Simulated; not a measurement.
**Zr3O: symmetry broken, then relaxed and further scans**

Aim: for Zr3O, relax the cell and break the symmetry and see whether a relaxation comes back.

The COD entry's cell or inner coordinates are ideal or old and differ from later refinements, so a difference from it is no clean test against experiment.

Computed with an electronic-structure code (DFT r2SCAN, scalar-relativistic, plane waves, PAW, unless a step's input says otherwise).

## 1. The structure to begin with

The structure is hexagonal, space group P6_322 (No. 182). The conventional cell has a = 5.617 Å, b = 5.617 Å, c = 5.185 Å, α = 90.00°, β = 90.00°, γ = 120.00°. Zr (site symmetry 2) is surrounded by 2 O at 2.28 Å. Around O (site symmetry 32) lie 6 Zr at 2.28 Å.

Structure file:

```xyz
8
Lattice="5.6172 0.0000 0.0000 -2.8086 4.8646 0.0000 0.0000 0.0000 5.1850" Properties=species:S:1:pos:R:3 pbc="T T T"
Zr    1.8722    0.0000    0.0000
Zr    0.9361    1.6214    2.5925
Zr   -0.9361    1.6214    0.0000
Zr    3.7450    0.0000    2.5925
Zr    1.8725    3.2433    0.0000
Zr   -1.8725    3.2433    2.5925
O     0.0000    3.2431    1.2962
O     2.8086    1.6215    3.8887
```

The structure comes from the Crystallography Open Database.

## 2. A first look at the start

File input.yaml:

```yaml
crystal:
  lattice:
    - [5.6172009101, 0.0, 0.0]
    - [-2.8086004551, 4.8646386863, 0.0]
    - [0.0, 0.0, 5.185]
  atoms:
    - { symbol: Zr, position: [0.3333, 0.0, 0.0] }
    - { symbol: Zr, position: [0.3333, 0.3333, 0.5] }
    - { symbol: Zr, position: [0.0, 0.3333, 0.0] }
    - { symbol: Zr, position: [0.6667, 0.0, 0.5] }
    - { symbol: Zr, position: [0.6667, 0.6667, 0.0] }
    - { symbol: Zr, position: [0.0, 0.6667, 0.5] }
    - { symbol: O, position: [0.3333333333, 0.6666666667, 0.25] }
    - { symbol: O, position: [0.6666666667, 0.3333333333, 0.75] }
basis:
  ecutwfc: 500
kpoints:
  mp_grid: { grid: [6, 6, 4] }
hamiltonian:
  xc: r2scan
scf:
  occupations: { method: gaussian, width: 0.1 }
output:
  forces: true
  stress: true
  eigenvalues: true
```

Launch:

```console
dft run input.yaml --threads 2 --pin off --max-ram 5120MiB --backend cpu --events-out ev --progress --plain --runs-dir out
```

The program printed (excerpt; [...] marks lines left out):

```text
Warning: RAYON_NUM_THREADS=2 ignored (pool sized by the plan → 2); use --threads N
[...]
Pseudopotentials: kind: paw
Pseudopotential: Zr, paw, valence charge 12, recommended cutoff 500 eV (meta_gga), Zr.paw
Pseudopotential: O, paw, valence charge 6, recommended cutoff 500 eV (meta_gga), O.paw
Functional definition: r2SCAN
[...]
Crystal: 8 atoms, lattice volume = 141.684 Å³
Basis set: ecut = 500 eV, 3577 PW (Γ), exchange–correlation on 180×180×160 points (64 copies of the dense FFT grid, shifted against one another)
Bands: 51, of which v1, the nominal top of the filled ones, is band 42 counted from 1 (41 counted from 0)
Symmetry: 12 space group operations
Space group: P6322 (ITA 182), of the structure as read, at distance tolerance 5.2e-5 Å
k-points: 21 of 144 (time reversal used)
[...]
SCF iter   1: F=—  HF=-26313.994566 eV  |F-HF|=—  |Δ(HF+E_count)|=         —  Δρ=1.42e-2  dr2=3.33e-1  dr2_τ=2.16e-1  ethr=1.77e-3  ⟨swp⟩=6.3  Hψ=4290  notcnv=0
[...]
SCF iter   8: F=-26314.244768 eV  HF=-26314.244768 eV  |F-HF|=1.89e-9  |Δ(HF+E_count)|=   1.16e-8  Δρ=2.03e-6  dr2=5.87e-9  dr2_τ=5.42e-10  ethr=1.19e-10  ⟨swp⟩=10.7  Hψ=4345  notcnv=0
[...]
SCF converged after 8 iterations
Free energy (F): -26314.244768 eV
[...]
E sigma→0 (E₀):  -26314.237758 eV
Entropy (-TS):   -0.014021 eV (-1.753 meV/atom)
Fermi energy:    15.037160 eV
[...]
--- Forces (eV/Å), atoms counted from 1 ---
  atom   1  Zr     0.57366932     0.00000000     0.00000000
  atom   2  Zr     0.28683466     0.49681221     0.00000000
  atom   3  Zr    -0.28683466     0.49681221    -0.00000000
  atom   4  Zr    -0.57366932    -0.00000000     0.00000000
  atom   5  Zr    -0.28683466    -0.49681221    -0.00000000
  atom   6  Zr     0.28683466    -0.49681221     0.00000000
  atom   7  O      0.00000000     0.00000000    -0.00000000
  atom   8  O      0.00000000    -0.00000000     0.00000000
[...]
--- Stress (GPa, compression-positive) ---
        1.289581      -0.000000       0.000000
       -0.000000       1.289581       0.000000
        0.000000      -0.000000       1.225677
  P = ⅓ Tr σ = 1.2683 GPa (12.683 kbar)
--- Band table (eV; the first three rows and the last of 21) ---
[...]
```

Wall time 31 s (2 threads of Intel Xeon at 2.50GHz (Skylake/Cascade Lake), shared host); peak memory 0.76 GiB.

The probe gives pressure 1.3 GPa, largest force 0.57 eV/Å, gap on this mesh none (metal). The gap decides the next run's mesh: 6×6×8 points.

## 3. Full relaxation

Changes to input.yaml since step 2:

```diff
@@ -17,3 +17,3 @@
 kpoints:
-  mp_grid: { grid: [6, 6, 4] }
+  mp_grid: { grid: [6, 6, 8] }
 hamiltonian:
@@ -26 +26,10 @@
   eigenvalues: true
+  write_density: true
+  write_potential: true
+  elf: true
+  volumetric_format: npy
+relax:
+  adjacent_minimum: "off"
+  f_tol: 0.005
+  max_steps: 80
+  cell: { stress_tol: 0.05 }
```

Launch:

```console
dft run input.yaml --threads 2 --pin off --max-ram 5120MiB --backend cpu --events-out ev --progress --plain --runs-dir out
```

The program printed:

```text
Warning: RAYON_NUM_THREADS=2 ignored (pool sized by the plan → 2); use --threads N
Engine: dft, x86_64-unknown-linux-gnu
[... 4 set-up lines as earlier in the session ...]
  parameter k0 = 0.174
  parameter k1 = 0.065
  parameter a1 = 4.9479
  exchange = r2scan_x(k0 = k0, k1 = k1, a1 = a1)
  correlation = r2scan_c
Crystal: 8 atoms, lattice volume = 141.684 Å³
Basis set: ecut = 500 eV, 3577 PW (Γ), exchange–correlation on 180×180×160 points (64 copies of the dense FFT grid, shifted against one another)
Bands: 51, of which v1, the nominal top of the filled ones, is band 42 counted from 1 (41 counted from 0)
[... 2 set-up lines as earlier in the session ...]
k-points: 35 of 288 (time reversal used)
Non-local potential: Zr, projectors of the file, l = 0: 3, l = 1: 2, l = 2: 2, l = 3: 2
Non-local potential: O, projectors of the file, l = 0: 2, l = 1: 2, l = 2: 1
PAW form: soft (Blöchl's): semilocal exchange-correlation on the pseudo side does not see the compensation charge
PAW frozen core: Zr, regenerated for the run's functional (the file was generated under x = pbe(κ = 0.804, μ = 0.2195149727645171), c = pbe(β = 0.06672455060314922))
PAW frozen core: O, regenerated for the run's functional (the file was generated under x = pbe(κ = 0.804, μ = 0.2195149727645171), c = pbe(β = 0.06672455060314922))
PAW one-centre angular grid: Zr, 590 points (default); XC on 160 Gauss nodes
PAW one-centre angular grid: O, 302 points (default); XC on 160 Gauss nodes
Initial density: superposition of atomic densities (neutral atoms: chi_scale 0, normalization atom), corrected by the library's trained network
Initial wavefunctions: pseudopotential atomic-orbital guess
Functional: x = r2scan, c = r2scan; τ floored in thin density (d = 2e-4 eV/Å³)
SCF iter   1: F=—  HF=-26313.981133 eV  |F-HF|=—  |Δ(HF+E_count)|=         —  Δρ=1.42e-2  dr2=3.32e-1  dr2_τ=2.16e-1  ethr=1.77e-3  ⟨swp⟩=6.1  Hψ=7030  notcnv=0
preconditioner: auto → Kerker (q_TF=auto, 2.501 Å⁻¹)  [metal: Δε(μ)=0.006 eV  Ē_g=5.335 eV  σ=0.100 eV  W_gap=0.04  n_scr=28 (ndim 8)  ℏωp=17.6 eV  f_vac=0.000  D(μ)=4.63/eV (n_scr^D=28)]
SCF iter   2: F=—  HF=-26314.236053 eV  |F-HF|=—  |Δ(HF+E_count)|=   2.55e-1  Δρ=7.04e-3  dr2=7.62e-2  dr2_τ=5.07e-3  ethr=3.95e-4  ⟨swp⟩=2.0  Hψ=2927  notcnv=0  defer=83
SCF iter   3: F=—  HF=-26314.230878 eV  |F-HF|=—  |Δ(HF+E_count)|=   5.17e-3  Δρ=2.38e-3  dr2=8.22e-3  dr2_τ=5.79e-4  ethr=9.07e-5  ⟨swp⟩=2.0  Hψ=2252  notcnv=0  defer=83
SCF iter   4: F=—  HF=-26314.231755 eV  |F-HF|=—  |Δ(HF+E_count)|=   8.77e-4  Δρ=6.95e-4  dr2=9.62e-4  dr2_τ=4.82e-5  ethr=9.78e-6  ⟨swp⟩=2.6  Hψ=2858  notcnv=0  defer=83
SCF iter   5: F=—  HF=-26314.231823 eV  |F-HF|=—  |Δ(HF+E_count)|=   6.81e-5  Δρ=4.15e-4  dr2=2.57e-4  dr2_τ=1.57e-5  ethr=1.15e-6  ⟨swp⟩=2.0  Hψ=2431  notcnv=0  defer=83
SCF iter   6: F=—  HF=-26314.231767 eV  |F-HF|=—  |Δ(HF+E_count)|=   5.61e-5  Δρ=6.61e-5  dr2=8.26e-6  dr2_τ=1.99e-7  ethr=3.06e-7  ⟨swp⟩=2.0  Hψ=2171  notcnv=0  defer=83
SCF iter   7: F=—  HF=-26314.231821 eV  |F-HF|=—  |Δ(HF+E_count)|=   5.35e-5  Δρ=1.95e-5  dr2=6.69e-7  dr2_τ=1.69e-8  ethr=9.83e-9  ⟨swp⟩=2.0  Hψ=2562  notcnv=0  defer=83
SCF iter   8: F=-26314.231821 eV  HF=-26314.231821 eV  |F-HF|=1.66e-9  |Δ(HF+E_count)|=   5.92e-9  Δρ=2.01e-6  dr2=5.83e-9  dr2_τ=4.92e-10  ethr=1.19e-10  ⟨swp⟩=14.7  Hψ=12271  notcnv=0
SCF 1 converged in 8 iterations: F = -26314.231821 eV  dr2 = 5.83e-9
relax step   1: F+E_penalty+E_count = -26314.23182068 eV  Δ(F+E_penalty+E_count) = +0.000e0 eV  max|allowed force component| = 5.668e-1 eV/Å  Δτ_max = 0.0000 Å  P = +1.306 GPa  Ω = 141.684 Å³  (8 SCF iters, dr2 threshold 1.00e-7 eV, accepted)
[... from here on, the SCF cycles and remarks between the steps are left out ...]
relax step   2: F+E_penalty+E_count = -26313.41122008 eV  Δ(F+E_penalty+E_count) = +8.206e-1 eV  max|allowed force component| = 1.103e0 eV/Å  Δτ_max = 0.1956 Å  P = -4.527 GPa  Ω = 154.747 Å³  energy of the carried Pulay correction = -8.393e-3 eV  (9 SCF iters, dr2 threshold 8.00e-7 eV, rejected (line search))
relax step   3: F+E_penalty+E_count = -26314.26122539 eV  Δ(F+E_penalty+E_count) = -2.940e-2 eV  max|allowed force component| = 4.200e-1 eV/Å  Δτ_max = 0.0662 Å  P = +0.391 GPa  Ω = 144.069 Å³  energy of the carried Pulay correction = -1.590e-3 eV  (11 SCF iters, accepted)
relax step   4: F+E_penalty+E_count = -26314.28962851 eV  Δ(F+E_penalty+E_count) = -2.840e-2 eV  max|allowed force component| = 2.402e-2 eV/Å  Δτ_max = 0.0284 Å  P = -1.633 GPa  Ω = 145.343 Å³  energy of the carried Pulay correction = -2.428e-3 eV  (7 SCF iters, dr2 threshold 8.00e-7 eV, accepted)
relax step   5: F+E_penalty+E_count = -26314.29903764 eV  Δ(F+E_penalty+E_count) = -9.409e-3 eV  max|allowed force component| = 2.302e-2 eV/Å  Δτ_max = 0.0032 Å  P = +0.306 GPa  Ω = 143.316 Å³  energy of the carried Pulay correction = -1.091e-3 eV  (5 SCF iters, dr2 threshold 8.00e-7 eV, accepted)
relax step   6: F+E_penalty+E_count = -26314.29927667 eV  Δ(F+E_penalty+E_count) = -2.390e-4 eV  max|allowed force component| = 2.422e-3 eV/Å  Δτ_max = 0.0023 Å  P = -0.009 GPa  Ω = 143.678 Å³  energy of the carried Pulay correction = -1.331e-3 eV  (5 SCF iters, dr2 threshold 2.55e-7 eV, accepted)
relax step   7: F+E_penalty+E_count = -26314.30058013 eV  Δ(F+E_penalty+E_count) = -1.303e-3 eV  max|allowed force component| = 2.794e-3 eV/Å  Δτ_max = 0.0000 Å  P = -0.009 GPa  Ω = 143.678 Å³  stress off target by 2.44e-2 GPa  SCF on the basis re-selected at this cell (its energy is not comparable with the rows above)  (6 SCF iters)
basis re-selected at this cell: Δ(F+E_penalty+E_count) = -1.303e-3 eV, ΔP = -0.000 GPa vs the last step (what re-selecting the basis moved, of the pressure what is left beyond the Pulay correction that the steps carried, after the strain that the cell walked since its last selection, with what the two solves' SCF thresholds leave and, on support functions, any second-order correction that the steps lacked; it is no measure of the basis error at this ecutwfc). This SCF's stress stands 2.44e-2 GPa from its target on what of the cell is left free (relax.cell.stress_tol is 5.00e-2 GPa) and its largest allowed force component is 2.79e-3 eV/Å (relax.f_tol is 5.00e-3 eV/Å): within both
SCF converged after 6 iterations
Free energy (F): -26314.300580 eV
Harris-Foulkes:  -26314.300580 eV  (|F-HF|=1.82e-11)
Internal energy: -26314.271560 eV  (E = F + TS)
E sigma→0 (E₀):  -26314.286070 eV
Entropy (-TS):   -0.029020 eV (-3.628 meV/atom)
Fermi energy:    14.780308 eV
--- Per-component energies (eV) ---
  E_band       = -571.786036
  E_kinetic    = 2351.450063
  E_local      = -4363.024270  (includes V_loc(G=0)·N_el)
  E_nonlocal   = 569.607566
  E_hartree    = 1410.075548
  E_xc         = -1082.836046
  E_vxc        = -1479.212514  (∫ρ·V_xc dr)
  E_paw        = -18144.928674  (= ΣΔE_a)
  E_vpaw       = -558.210069  (= ΣTr[D̂ρ^β])
  E_aug_tail   = 0.002096  (compensation charges beyond the density's cutoff)
  E_vtau       = 87.450058  (kinetic-family band-sum trace: ∫τ·v_τ [+ j·A + Jᵃ·Aᵃ] dr)
  E_ewald      = -7053.565511
  E_core_change = -1.052332  (= ΣΔE_core)
  E_smearing   = -0.029020  (= −TS)
  E_closure    = 0.000000  (closes the sum)
  Σ components = -26314.300580   (vs F -26314.300580, Δ=0.00e0)
--- Forces (eV/Å), atoms counted from 1 ---
  atom   1  Zr    -0.00279416    -0.00000000     0.00000000
  atom   2  Zr    -0.00139708    -0.00241981     0.00000000
  atom   3  Zr     0.00139708    -0.00241981     0.00000000
  atom   4  Zr     0.00279416     0.00000000     0.00000000
  atom   5  Zr     0.00139708     0.00241981    -0.00000000
  atom   6  Zr    -0.00139708     0.00241981     0.00000000
  atom   7  O      0.00000000     0.00000000     0.00000000
  atom   8  O     -0.00000000     0.00000000     0.00000000
  max |Σ_I F_I| component: 1.13e-17 eV/Å
--- Stress (GPa, compression-positive) ---
       -0.024421       0.000000       0.000000
        0.000000      -0.024421      -0.000000
        0.000000      -0.000000       0.022883
  P = ⅓ Tr σ = -0.0087 GPa (-0.087 kbar)
--- Band table (eV; the first three rows and the last of 35) ---
  k-point 0: bands = ["-35.8821", "-35.7248", "-35.7138", "-35.7138", "-35.6997", "-35.6997", "-14.2557", "-13.4974", "-13.4494", "-13.3333", "-13.3333", "-13.3168", "-13.3168", "-13.2455", "-13.1401", "-13.1401", "-13.0760", "-13.0760", "-13.0293", "-12.8330", "-12.8330", "-12.7145", "-12.7145", "-12.7132", "-7.1511", "-6.1873", "7.2463", "7.6901", "7.6901", "7.8531", "7.8531", "8.2272", "9.8183", "12.9931", "13.1652", "13.2534", "13.2799", "13.2799", "13.6615", "13.6615", "14.8230", "15.4895", "15.4895", "15.6841", "15.6841", "15.6930", "16.2418", "16.2418", "16.8512", "16.8512", "17.5698"]
[... 3 lines left out ...]
--- Relaxed structure (6 steps of the walk, 5 accepted, 1 SCFs on fresh bases) ---
  F+E_penalty+E_count = -26314.30058013 eV   max|allowed force component| = 2.794e-3 eV/Å   (the final SCF, on the basis selected at the relaxed cell)
  cell:  # Å, volume = 143.6780 Å³
    - [5.651870123173597, 2.904583866668393e-11, -6.225514687435282e-34]
    - [-2.825935061611953, 4.894663105544097, 1.3156060534310624e-34]
    - [-5.7465086563456085e-34, -1.9155028854485362e-34, 5.193682191212132]
  atoms:
    - { symbol: Zr, position: [0.3398784064285703, -1.2846134017266378e-19, 1.2381420407503925e-35] }
    - { symbol: Zr, position: [0.33987840642857026, 0.33987840642857026, 0.5] }
    - { symbol: Zr, position: [-4.573234215158179e-70, 0.3398784064285703, -1.2381420407503928e-35] }
    - { symbol: Zr, position: [0.6601215935714297, 7.302215231052957e-19, 0.5] }
    - { symbol: Zr, position: [0.6601215935714297, 0.6601215935714297, 1.238142040750393e-35] }
    - { symbol: Zr, position: [5.551115123125783e-17, 0.6601215935714299, 0.5] }
    - { symbol: O, position: [0.3333333333333334, 0.6666666666666667, 0.25] }
    - { symbol: O, position: [0.6666666666666667, 0.33333333333333337, 0.7500000000000001] }
```

Run time: 6.5 min. Hardware: 2 threads of Intel Xeon at 2.50GHz (Skylake/Cascade Lake), shared host; peak memory 0.85 GiB.

Relaxation path:

```csv
step,energy from step 1 (eV/cell),largest force component (eV/Å),pressure (GPa),volume (Å³)
1,0.0000,0.5668,1.31,141.68
2,0.8206,1.1028,-4.53,154.75
3,-0.0294,0.4200,0.39,144.07
4,-0.0578,0.0240,-1.63,145.34
5,-0.0672,0.0230,0.31,143.32
6,-0.0675,0.0024,-0.01,143.68
7,-0.0688,0.0028,-0.01,143.68
```

Step 1 is the start. Step 7 repeats the geometry before it on a plane-wave basis chosen anew for that cell, so its energy need not be comparable with the rows above. Step 2 was tried and not accepted.

|  | before | after | change |
| --- | --- | --- | --- |
| a (Å) | 5.617 | 5.652 | +0.6 % |
| b (Å) | 5.617 | 5.652 | +0.6 % |
| c (Å) | 5.185 | 5.194 | +0.2 % |
| volume (Å³/atom) | 17.71 | 17.96 | +1.4 % |
| shortest distance (Å) | 2.277 | 2.273 | -0.2 % |
| space group (0.01 Å) | P6_322 | P6_322 | same |

Forces and stress were held to the start's 12 operations: a distortion of lower symmetry was not tested.

Density in a lattice plane of the grid's cell (edges 5.65 and 5.19 Å, at 0.333 of the third edge), which holds Zr and O.

Ten even steps from '0' (0.13 e/Å³) to '9' (6.71 e/Å³):
```
554200000000000000000245
432100000000000111000124
110000000000002454200001
000000000000014898410000
000000000000014898410000
000000011100012454200000
000001234421000111000000
000002455552000000000000
000002554553100000000000
000002455542000000000000
000000234421000000000000
000000011100000000000000
000000000000000000000000
000000000000000000000000
110000000000000000000001
432100000000000000000124
554200000000000000000245
455200000000000000001355
```
Columns run along the first of these edges and rows up along the second, over one cell in 24 and 18 even steps from the bottom left corner. Atoms in the plane (fractional): Zr at (0.34, 0.50), Zr at (1.00, 1.00), O at (0.67, 0.75).

ELF in the same plane.

Ten even steps from ' ' (0.04) to '@' (0.81):
```
++##@@%%==::++%%@@##++::....--==++==::  --%%@@##
@@@@%%++::::**%%%%##==::::==##@@@@@@##::..++@@@@
##**==::..--**####++--::==%%@@@@@@@@@@##::..==**
::::....::--====--::..::**@@@@##==##@@@@++..  ..
--====--::....::::..  ..++@@@@##==##@@@@**::..::
####**--....==**##**==..::##@@@@@@@@@@%%==::--++
%%%%**::::++%%@@@@@@@@++..--##@@@@@@##==::::==##
@@%%++::==%%@@##++##@@%%==..::==++==--....::++##
@@%%==::++@@@@==  --@@@@++..  ......    ..--++%%
@@##==::--%%@@##++**@@%%==......::......::==**%%
%%##==....++%%@@@@@@@@**::..::============**##%%
##**==..  ..--**##**==::..::==**************####
----::..    ....::::::::--++**########**++++====
::....    ..::----====++++**########**++--::::::
##**==..  ..==**######**************==::..::==**
@@@@%%++....==##%%%%##**============::..::**@@@@
++##@@%%--..==##@@%%**==::::..::::......==%%@@**
  --%%@@++::==%%@@%%++--..    ......    ++@@%%--
```
Columns run along the first of these edges and rows up along the second, over one cell in 24 and 18 even steps from the bottom left corner. Atoms in the plane (fractional): Zr at (0.34, 0.50), Zr at (1.00, 1.00), O at (0.67, 0.75).

Both are smooth fields of the valence electrons: close to the nuclei they are not physical.

Maxima of ELF outside the ion cores: 0.82 in the shell around O, 0.6 Å from O; 0.75 between the atoms, 1.8 Å from Zr.

## 4. Zero of the scan

File input.yaml:

```yaml
crystal:
  lattice:
    - [5.6518701232, 0.0, 0.0]
    - [-2.8259350616, 4.8946631055, 0.0]
    - [0.0, 0.0, 5.1936821912]
  atoms:
    - { symbol: Zr, position: [0.3398784064, 0.0, 0.0] }
    - { symbol: Zr, position: [0.3398784064, 0.3398784064, 0.5] }
    - { symbol: Zr, position: [0.0, 0.3398784064, 0.0] }
    - { symbol: Zr, position: [0.6601215936, 0.0, 0.5] }
    - { symbol: Zr, position: [0.6601215936, 0.6601215936, 0.0] }
    - { symbol: Zr, position: [0.0, 0.6601215936, 0.5] }
    - { symbol: O, position: [0.3333333333, 0.6666666667, 0.25] }
    - { symbol: O, position: [0.6666666667, 0.3333333333, 0.75] }
basis:
  ecutwfc: 500
kpoints:
  mp_grid: { grid: [6, 6, 8] }
hamiltonian:
  xc: r2scan
scf:
  occupations: { method: gaussian, width: 0.15 }
output:
  forces: true
  stress: true
  eigenvalues: true
```

Launch:

```console
dft run input.yaml --threads 2 --pin off --max-ram 5120MiB --backend cpu --events-out ev --progress --plain --runs-dir out
```

The program printed (excerpt; [...] marks lines left out):

```text
Warning: RAYON_NUM_THREADS=2 ignored (pool sized by the plan → 2); use --threads N
[...]
[... 4 set-up lines as earlier in the session ...]
[...]
Crystal: 8 atoms, lattice volume = 143.678 Å³
Basis set: ecut = 500 eV, 3649 PW (Γ), exchange–correlation on 180×180×160 points (64 copies of the dense FFT grid, shifted against one another)
Bands: 51, of which v1, the nominal top of the filled ones, is band 42 counted from 1 (41 counted from 0)
[... 2 set-up lines as earlier in the session ...]
k-points: 35 of 288 (time reversal used)
[...]
SCF converged after 8 iterations
Free energy (F): -26314.317582 eV
[...]
E sigma→0 (E₀):  -26314.288128 eV
Entropy (-TS):   -0.058908 eV (-7.363 meV/atom)
Fermi energy:    14.783868 eV
[...]
--- Forces (eV/Å), atoms counted from 1 ---
  atom   1  Zr     0.01422408    -0.00000000    -0.00000000
  atom   2  Zr     0.00711204     0.01231841     0.00000000
  atom   3  Zr    -0.00711204     0.01231841    -0.00000000
  atom   4  Zr    -0.01422408     0.00000000    -0.00000000
  atom   5  Zr    -0.00711204    -0.01231841     0.00000000
  atom   6  Zr     0.00711204    -0.01231841    -0.00000000
  atom   7  O      0.00000000     0.00000000    -0.00000000
  atom   8  O     -0.00000000    -0.00000000    -0.00000000
[...]
--- Stress (GPa, compression-positive) ---
       -0.036649       0.000000      -0.000000
        0.000000      -0.036649       0.000000
        0.000000      -0.000000       0.103786
  P = ⅓ Tr σ = 0.0102 GPa (0.102 kbar)
--- Band table (eV; the first three rows and the last of 35) ---
[...]
```

It took 46 s on 2 threads of Intel Xeon at 2.50GHz (Skylake/Cascade Lake), shared host; peak memory 0.81 GiB.

The reference gives a free energy of -26314.3176 eV, pressure 0.01 GPa, largest force 0.014 eV/Å and gap on the mesh none (metal).

## 5. Breaking the symmetry

All atoms moved at random, sigma 0.15 Å a component, cell strained at random, sigma 0.03. Displacements in the unstrained cell, with the mean shift removed:

| atom | ux (Å) | uy (Å) | uz (Å) |
| --- | --- | --- | --- |
| Zr1 | 0.225 | -0.185 | -0.188 |
| Zr2 | -0.081 | -0.356 | 0.172 |
| Zr3 | 0.003 | 0.022 | 0.191 |
| Zr4 | -0.087 | 0.168 | 0.069 |
| Zr5 | -0.086 | 0.179 | 0.269 |
| Zr6 | 0.147 | 0.051 | -0.362 |
| O7 | -0.059 | -0.050 | -0.039 |
| O8 | -0.062 | 0.170 | -0.111 |

Strain (xx, yy, zz, yz, xz, xy; engineering shear): (-0.0103, -0.0354, 0.0050, -0.0339, 0.0362, 0.0154).

(Continued in part 2 of 2.)
